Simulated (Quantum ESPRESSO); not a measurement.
The system is YIn.

```
Y In
1.0
     3.54244    0.00000    0.00000
     0.00000    3.54244    0.00000
     0.00000    0.00000    4.19496
Y In
1 1
Direct
  0.96600 0.94409 0.98661
  0.53400 0.55591 0.51339
```

The cell comes from a database or a generator and needn't be the stable form of this composition.

```yaml
Program: Quantum ESPRESSO 7.5
Task: relaxation of the atoms
Functional: PW91
Potentials_or_basis: unnamed-code NC SR PBE
Cutoff: 980 eV
Density_cutoff: 3918 eV
k_mesh: 4 × 4 × 3
Occupations: fermi-dirac, width 0.2 eV
Spin: no spin polarisation
```

At the start: volume 26.32 Å³/atom.

Where does the relaxation end?

Over 10 steps the energy falls by 179.9 meV/atom; space group P4/mmm (No. 123, to 0.05 Å).

Step by step:
```tsv
step	energy change (eV)	largest force (eV/Å)
1	0.0000	1.6529
2	-0.1019	1.3461
3	-0.1915	1.0484
4	-0.2871	0.6601
5	-0.3551	0.1682
6	-0.3594	0.0556
7	-0.3595	0.0469
8	-0.3596	0.0387
9	-0.3597	0.0266
10	-0.3598	0.0074
```

Final structure:
```cif
data_structure
_symmetry_space_group_name_H-M 'P 1'
_symmetry_Int_Tables_number 1
_cell_length_a 3.5424
_cell_length_b 3.5424
_cell_length_c 4.1950
_cell_angle_alpha 90.000
_cell_angle_beta 90.000
_cell_angle_gamma 90.000
_cell_volume 52.64
loop_
_atom_site_label
_atom_site_type_symbol
_atom_site_fract_x
_atom_site_fract_y
_atom_site_fract_z
_atom_site_occupancy
Y1 Y 0.00018 0.99986 0.00020 1
In1 In 0.49982 0.50014 0.49980 1
```

Caveat: the k mesh is coarse (spacing up to 0.50 Å⁻¹), so the values aren't converged; the potentials were made for another functional, which shifts forces and pressure.

Cost: the PW91 relaxation behind this (2 atoms in its input) needed 78 s on one thread of Intel Xeon 6975P-C (Granite Rapids). The command was `OMP_NUM_THREADS=1 pw.x -in pw.in > pw.out`. The host was shared with other jobs, which can slow a run.
